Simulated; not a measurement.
# The cluster Ga3H7O8: trial inputs and their diagnosis

Aim: try 2 inputs for the cluster Ga3H7O8 as typed, read how each ends, and find what has to change.

Computed with an electronic-structure code, Gaussian basis. Level: the settings change from run to run.

4 further runs of the same task are left out: 3 that didn't finish, 1 set aside as unsound or not needed. Runs told in other sessions of the task aren't counted.

## Step 1: The molecule

The structure was relaxed beforehand with PBE-D4/def2-SVP.

18 atoms, charge 0, spin multiplicity 1.

Atoms are counted from 1 here; the program's logs count them from 0.

Bond lengths: Ga1–O4 1.808 Å, Ga1–O7 1.956 Å, Ga1–O9 1.791 Å, Ga1–O10 2.038 Å, Ga2–O7 1.905 Å, Ga2–O8 1.794 Å, Ga2–O10 1.907 Å, Ga2–O11 1.913 Å, Ga3–O5 1.807 Å, Ga3–O6 1.822 Å, Ga3–O7 1.910 Å, Ga3–O11 2.014 Å, O4–H12 0.974 Å, O5–H13 0.976 Å, O6–H14 0.975 Å, O8–H15 0.975 Å, O9–H16 0.992 Å, O10–H17 0.975 Å and more. Angles: O4–Ga1–O7 112.5°, O4–Ga1–O9 125.3°, O4–Ga1–O10 98.9°, O7–Ga1–O9 112.8°, O7–Ga1–O10 81.5°, O9–Ga1–O10 116.7°, O7–Ga2–O8 133.2°, O7–Ga2–O10 86.3°, O7–Ga2–O11 86.3°, O8–Ga2–O10 122.2°, O8–Ga2–O11 113.0°, O10–Ga2–O11 109.0°, O5–Ga3–O6 119.6°, O5–Ga3–O7 119.2°, O5–Ga3–O11 111.0°, O6–Ga3–O7 110.1°, O6–Ga3–O11 107.2°, O7–Ga3–O11 83.4° and more.

## Step 2: Attempt 1

File in.yaml:

```yaml
crystal:
  periodic: [false, false, false]
  atoms:
    - {symbol: Ga, position_ang: [1.352703, -0.703892, -1.027326]}
    - {symbol: Ga, position_ang: [-0.057467, -0.633729, 1.498905]}
    - {symbol: Ga, position_ang: [-1.289351, 1.176568, -0.335039]}
    - {symbol: O, position_ang: [1.854433, -2.421204, -1.285641]}
    - {symbol: O, position_ang: [-3.082360, 1.311848, -0.511272]}
    - {symbol: O, position_ang: [-0.210079, 2.384268, -1.168939]}
    - {symbol: O, position_ang: [-0.478525, -0.553168, -0.357707]}
    - {symbol: O, position_ang: [-0.612770, -1.687463, 2.840219]}
    - {symbol: O, position_ang: [1.829857, 0.679994, -2.059165]}
    - {symbol: O, position_ang: [1.769896, -0.550061, 0.961466]}
    - {symbol: O, position_ang: [-0.756597, 1.143281, 1.607107]}
    - {symbol: H, position_ang: [2.072619, -2.581888, -2.221298]}
    - {symbol: H, position_ang: [-3.485897, 0.430925, -0.624939]}
    - {symbol: H, position_ang: [-0.717730, 2.972623, -1.757437]}
    - {symbol: H, position_ang: [-0.456334, -2.633311, 2.662252]}
    - {symbol: H, position_ang: [1.218251, 1.433726, -1.853558]}
    - {symbol: H, position_ang: [2.429588, -1.170870, 1.322566]}
    - {symbol: H, position_ang: [-1.380266, 1.402362, 2.309809]}
basis:
  gaussian: {orbitals: def2-TZVPP, nuclear_model: gaussian}
hamiltonian: {xc: {name: wB97X-V}}
output: {forces: true}
```

The run is started by

```
$ dft run in.yaml --threads 4 --pin off --events-out ev --progress --plain --max-ram 6963MiB
```

Standard output:

```text
Functional definition: wB97X-V
  name "wB97X-V"
  cite "Mardirossian & Head-Gordon, Phys. Chem. Chem. Phys. 16, 9904 (2014) doi:10.1039/C3CP54374A"
  cite "Becke, J. Chem. Phys. 107, 8554 (1997) doi:10.1063/1.475007"
  cite "Vydrov & Van Voorhis, J. Chem. Phys. 133, 244103 (2010) doi:10.1063/1.3521275"
  parameter omega = 0.3/bohr
  parameter cx = 0.167
  parameter cx1 = 0.603
  parameter cx2 = 1.194
  parameter css0 = 0.556
  parameter css1 = -0.257
  parameter cos0 = 1.219
  parameter cos1 = -1.850
  parameter b = 6.0
  parameter c = 0.01
  exchange = spin_sum(e_x_unif_sr(omega)*poly(b97_u_x, 1 - cx, cx1, cx2)) + cx*exact_x_sr(omega) + exact_x_lr(omega)
  correlation = spin_sum(e_c_pw_same_spin*poly(b97_u_same, css0, css1))
      + integral(e_c_pw_opposite_spin*poly(b97_u_opposite, cos0, cos1)) + vv10(b, c)
2830 factors; their error is unknown
598 factors; integrals over basis functions are off by at most 5.4e-6 eV
the host lacks memory for fits, so the integrals are decomposed
3130 factors; integrals over basis functions are off by at most 9.0e-4 eV
598 factors; integrals over basis functions are off by at most 5.4e-6 eV
Error: with its mean field the run needs 7.32 GiB of memory, and 6.79 GiB are given
refused for memory
```

It took 13 s on 4 threads of Arm Neoverse V1, shared host; peak memory 2 GiB.

**Diagnosis.** The line that matters: «with its mean field the run needs 7.32 GiB of memory, and 6.79 GiB are given» The memory limit is under what the program plans for this job. It asks for 7.32 GiB, and 6.79 GiB are there. Remedy: raise the memory limit.

## Step 3: Attempt 2

File in.yaml:

```yaml
crystal:
  periodic: [false, false, false]
  atoms:
    - {symbol: Ga, position_ang: [1.352703, -0.703892, -1.027326]}
    - {symbol: Ga, position_ang: [-0.057467, -0.633729, 1.498905]}
    - {symbol: Ga, position_ang: [-1.289351, 1.176568, -0.335039]}
    - {symbol: O, position_ang: [1.854433, -2.421204, -1.285641]}
    - {symbol: O, position_ang: [-3.082360, 1.311848, -0.511272]}
    - {symbol: O, position_ang: [-0.210079, 2.384268, -1.168939]}
    - {symbol: O, position_ang: [-0.478525, -0.553168, -0.357707]}
    - {symbol: O, position_ang: [-0.612770, -1.687463, 2.840219]}
    - {symbol: O, position_ang: [1.829857, 0.679994, -2.059165]}
    - {symbol: O, position_ang: [1.769896, -0.550061, 0.961466]}
    - {symbol: O, position_ang: [-0.756597, 1.143281, 1.607107]}
    - {symbol: H, position_ang: [2.072619, -2.581888, -2.221298]}
    - {symbol: H, position_ang: [-3.485897, 0.430925, -0.624939]}
    - {symbol: H, position_ang: [-0.717730, 2.972623, -1.757437]}
    - {symbol: H, position_ang: [-0.456334, -2.633311, 2.662252]}
    - {symbol: H, position_ang: [1.218251, 1.433726, -1.853558]}
    - {symbol: H, position_ang: [2.429588, -1.170870, 1.322566]}
    - {symbol: H, position_ang: [-1.380266, 1.402362, 2.309809]}
basis:
  gaussian: {orbitals: "6-31G*", point_charges: [{charge: 1.00, position_ang: [5.738, 0.948, 0.166]}]}
hamiltonian: {xc: {name: B3LYP-D3}}
scf: {omitted_lower_state_checks: [starts]}
output: {forces: true}
```

The command is unchanged.

Standard output:

```text
Error: YAML parse error: error: line 24 column 19: hamiltonian.xc: no functional is named "B3LYP-D3"; the names, which are not case-sensitive, are SVWN5, SPW92, PBE, PBE0, PBEsol, revPBE, revPBE0, RPBE, rPW86-PBE, HSE06, wPBEh, LC-wPBE, HISS, HF, BLYP, B3LYP, B3LYP5, BHLYP, CAM-B3LYP, r2SCAN, r2SCANh, r2SCAN0, r2SCAN50, B97, wB97, wB97X, wB97X-V, B97M-V, wB97M-V, B2PLYP, B2GP-PLYP, PBE0-DH, PBE-QIDH
  --> <input>:24:19
   |
22 | basis:
23 |   gaussian: {orbitals: "6-31G*", point_charges: [{charge: 1.00, position_ang: [5.73…
24 | hamiltonian: {xc: {name: B3LYP-D3}}
   |                   ^ hamiltonian.xc: no functional is named "B3LYP-D3"; the names, which are not case-sensitive, are SVWN5, SPW92, PBE, PBE0, PBEsol, revPBE, revPBE0, RPBE, rPW86-PBE, HSE06, wPBEh, LC-wPBE, HISS, HF, BLYP, B3LYP, B3LYP5, BHLYP, CAM-B3LYP, r2SCAN, r2SCANh, r2SCAN0, r2SCAN50, B97, wB97, wB97X, wB97X-V, B97M-V, wB97M-V, B2PLYP, B2GP-PLYP, PBE0-DH, PBE-QIDH
25 | scf: {omitted_lower_state_checks: [starts]}
26 | output: {forces: true}
   |
```

Wall time 0.05 s (4 threads of Arm Neoverse V1, shared host).

Diagnosis: Refused before any calculation. The method's name isn't one that the program takes here. 

## Step 4: How the tries ended

```tsv
attempt	level	ended	cause	time
1	wB97X-V/def2-TZVPP	refused	the memory limit is under what the program plans for this job	13 s
2	B3LYP-D3/6-31G*	refused	the method's name isn't one that the program takes here	0.05 s
```

In words: 2 refused.
